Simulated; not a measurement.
# ZrTiSi4: one candidate of a structure search

Aim: relax a trial structure of ZrTiSi4 and see where it ends.

Program: an electronic-structure code. Level of theory: DFT PBE, scalar-relativistic, plane waves, PAW. These are calculated values, not measurements.

## 1. The system as given

It takes space group F222 (No. 22, orthorhombic). Conventional cell: a = 4.928 Å, b = 8.491 Å, c = 8.791 Å, α = 90.00°, β = 90.00°, γ = 90.00°. Around Zr (site symmetry 222) lie 10 Si at 2.63 to 2.87 Å. Around Ti (site symmetry 222) lie 10 Si at 2.63 to 2.87 Å. Si (site symmetry 2) is surrounded by 5 Si at 2.60 to 2.88 Å and 2 Zr at 2.63 Å and 3 Ti at 2.82 to 2.87 Å. Around Si (site symmetry 2) lie 5 Si at 2.60 to 2.88 Å and 2 Ti at 2.63 Å and 3 Zr at 2.82 to 2.87 Å.

Structure file:

```
Zr Ti Si
1.0
     0.00000    4.24568    4.39559
     2.46389    0.00000    4.39559
     2.46389    4.24568    0.00000
Zr Ti Si
1 1 4
Direct
  0.75000 0.75000 0.75000
  0.50000 0.50000 0.50000
  0.83743 0.16257 0.83743
  0.16257 0.83743 0.16257
  0.08743 0.41257 0.08743
  0.41257 0.08743 0.41257
```

The start is an ordering of an alloy on its end members' structure types: elements ordered on the sites of the TiSi2 type, Ti/Zr on Ti (F222, No. 22).

## 2. A first look at the guess

File input.yaml:

```yaml
crystal:
  lattice:
    - [0.0, 4.24567912, 4.39558574]
    - [2.46388847, 0.0, 4.39558574]
    - [2.46388847, 4.24567912, 0.0]
  atoms:
    - { symbol: Zr, position: [0.75, 0.75, 0.75] }
    - { symbol: Ti, position: [0.5, 0.5, 0.5] }
    - { symbol: Si, position: [0.83743441, 0.16256559, 0.83743441] }
    - { symbol: Si, position: [0.16256559, 0.83743441, 0.16256559] }
    - { symbol: Si, position: [0.08743441, 0.41256559, 0.08743441] }
    - { symbol: Si, position: [0.41256559, 0.08743441, 0.41256559] }
basis:
  ecutwfc: 420
kpoints:
  mp_grid: { grid: [4, 4, 4] }
hamiltonian:
  xc: pbe
scf:
  occupations: { method: gaussian, width: 0.1 }
  lower_state_search: "off"
output:
  forces: true
  stress: true
  eigenvalues: true
```

Command:

```bash
> dft run input.yaml --threads 1 --pin off --max-ram 2560MiB --backend cpu --events-out ev --progress --plain --runs-dir out
```

The log of the run, cut to the lines that bear on the results:

```text
Warning: RAYON_NUM_THREADS=1 ignored (pool sized by the plan → 1); use --threads N
[...]
Pseudopotentials: kind: paw
Pseudopotential: Zr, paw, valence charge 12, recommended cutoff 420 eV (normal), Zr.paw
Pseudopotential: Ti, paw, valence charge 12, recommended cutoff 420 eV (normal), Ti.paw
Pseudopotential: Si, paw, valence charge 4, recommended cutoff 420 eV (normal), Si.paw
Functional definition: PBE
[...]
Crystal: 6 atoms, lattice volume = 91.963 Å³
Basis set: ecut = 420 eV, 1809 PW (Γ), exchange–correlation on 90×72×72 points (8 copies of the dense FFT grid, shifted against one another)
Bands: 26, of which v1, the nominal top of the filled ones, is band 20 counted from 1 (19 counted from 0)
Symmetry: 4 space group operations
Space group: F222 (ITA 22), of the structure as read, at distance tolerance 4.5e-5 Å
k-points: 18 of 64 (time reversal used)
[...]
SCF iter   1: F=—  HF=-9229.953209 eV  |F-HF|=—  |Δ(HF+E_count)|=         —  Δρ=5.36e-3  dr2=4.68e-2  ethr=1.77e-3  ⟨swp⟩=6.3  Hψ=2321  notcnv=0  defer=1
[...]
SCF iter   6: F=-9229.947645 eV  HF=-9229.947645 eV  |F-HF|=3.53e-9  |Δ(HF+E_count)|=   2.42e-9  Δρ=2.39e-6  dr2=5.36e-9  ethr=2.50e-10  ⟨swp⟩=8.5  Hψ=1999  notcnv=0
[...]
SCF converged after 6 iterations
Free energy (F): -9229.947645 eV
[...]
E sigma→0 (E₀):  -9229.942995 eV
Entropy (-TS):   -0.009302 eV (-1.550 meV/atom)
Fermi energy:    12.448152 eV
[...]
--- Forces (eV/Å), atoms counted from 1 ---
  atom   1  Zr     0.00000000     0.00000000     0.00000000
  atom   2  Ti     0.00000000     0.00000000     0.00000000
  atom   3  Si    -0.00000000     0.24280936    -0.00000000
  atom   4  Si     0.00000000    -0.24280936    -0.00000000
  atom   5  Si     0.00000000    -0.05248985    -0.00000000
  atom   6  Si    -0.00000000     0.05248985    -0.00000000
[...]
--- Stress (GPa, compression-positive) ---
        2.726464       0.000000       0.000000
        0.000000       1.398597       0.000000
        0.000000       0.000000      -0.160084
  P = ⅓ Tr σ = 1.3217 GPa (13.217 kbar)
--- Band table (eV; the first three rows and the last of 18) ---
  k-point 0: bands = ["-44.0488", "-35.4013", "-20.3466", "-20.3460", "-20.3376", "-13.6515", "-13.6119", "-13.5767", "0.3881", "5.5596", "6.4655", "7.2903", "7.4924", "8.3675", "8.6846", "10.1328", "10.2934", "10.4270", "10.9721", "11.3551", "11.4782", "14.6492", "15.2383", "15.4639", [...]
[...]
```

Wall time 4.8 s (1 thread of Intel Xeon Platinum 8259CL at 2.50GHz (Skylake/Cascade Lake), shared host); peak memory 0.41 GiB.

Read-out: pressure 1.3 GPa, largest force 0.24 eV/Å, gap on this mesh none (metal). The relaxation goes to the converged mesh at once.

## 3. Spin check on a coarse mesh

Edit input.yaml of step 2 so:

```diff
@@ -6,4 +6,4 @@
   atoms:
-    - { symbol: Zr, position: [0.75, 0.75, 0.75] }
-    - { symbol: Ti, position: [0.5, 0.5, 0.5] }
+    - { symbol: Zr, position: [0.75, 0.75, 0.75], spin: 1.0 }
+    - { symbol: Ti, position: [0.5, 0.5, 0.5], spin: 1.0 }
     - { symbol: Si, position: [0.83743441, 0.16256559, 0.83743441] }
@@ -25 +25,4 @@
   eigenvalues: true
+  populations: true
+magnetization:
+  spin_polarized: true
```

Command:

```bash
> dft run input.yaml --threads 1 --pin off --max-ram 2560MiB --backend cpu --events-out ev --progress --plain --runs-dir out
```

The log of the run, cut to the lines that bear on the results:

```text
[...]
SCF converged after 15 iterations
Magnetization: -0.0000 μB (20.0000 up, 20.0000 down)
Absolute magnetization: 0.0000 μB (∫|ρ↑−ρ↓|, with the PAW one-centre terms)
Spin contamination: 0.0000 ħ² per cell (⟨S²⟩ above its minimum at these occupations)
Per-site moments (μB) at R_I (Å): [(-8.40500401849509e-7, 1.0834854629702746), (-2.152097126186333e-6, 1.0834854629702748), (2.2101134845196687e-7, 1.0721017377489335), (2.2101134829212442e-7, 1.0721017377489335), (1.8587851074615184e-7, 1.0721017377489335), (1.8587851069530152e-7, [...]
Free energy (F): -9229.947645 eV
[...]
E sigma→0 (E₀):  -9229.942995 eV
Entropy (-TS):   -0.009302 eV (-1.550 meV/atom)
Fermi energy:    12.448164 eV
[...]
--- Forces (eV/Å), atoms counted from 1 ---
  atom   1  Zr     0.00000000     0.00000000     0.00000000
  atom   2  Ti     0.00000000     0.00000000     0.00000000
  atom   3  Si     0.00000000     0.24282264    -0.00000000
  atom   4  Si    -0.00000000    -0.24282264    -0.00000000
  atom   5  Si    -0.00000000    -0.05247427     0.00000000
  atom   6  Si     0.00000000     0.05247427     0.00000000
[...]
--- Stress (GPa, compression-positive) ---
        2.726441       0.000000       0.000000
        0.000000       1.398691       0.000000
        0.000000       0.000000      -0.160046
  P = ⅓ Tr σ = 1.3217 GPa (13.217 kbar)
--- Band table (eV; the first three rows and the last of 36) ---
[... band rows left out ...]
[...]
--- Löwdin populations: 6 sites ---
  site symbol       q [e]    m [muB]
     0     Zr     11.9574    -0.0000
     1     Ti     11.5036    -0.0000
     2     Si      4.0358     0.0000
     3     Si      4.0358     0.0000
     4     Si      4.0476     0.0000
     5     Si      4.0476     0.0000
  spilling = 0.009306 (of n_electrons = 40.000000)
```

It took 18 s on 1 thread of Intel Xeon Platinum 8259CL at 2.50GHz (Skylake/Cascade Lake), shared host; peak memory 0.46 GiB.

Per atom:

| atom | Löwdin electrons |
| --- | --- |
| Zr1 | 11.96 |
| Ti2 | 11.50 |
| Si3 | 4.04 |
| Si4 | 4.04 |
| Si5 | 4.05 |
| Si6 | 4.05 |

The Löwdin counts miss 0.37 of the 40 electrons, which the atomic orbitals do not span, so they are no charges.

The same cell is solved with trial moments on Ti and Zr. The largest site moment that stays is 0.00 μB and the cell's total 0.00 μB. The workflow keeps spin only above 0.25 μB on a site, so the next run goes without spin.

(Part 1 of 2 ends here.)
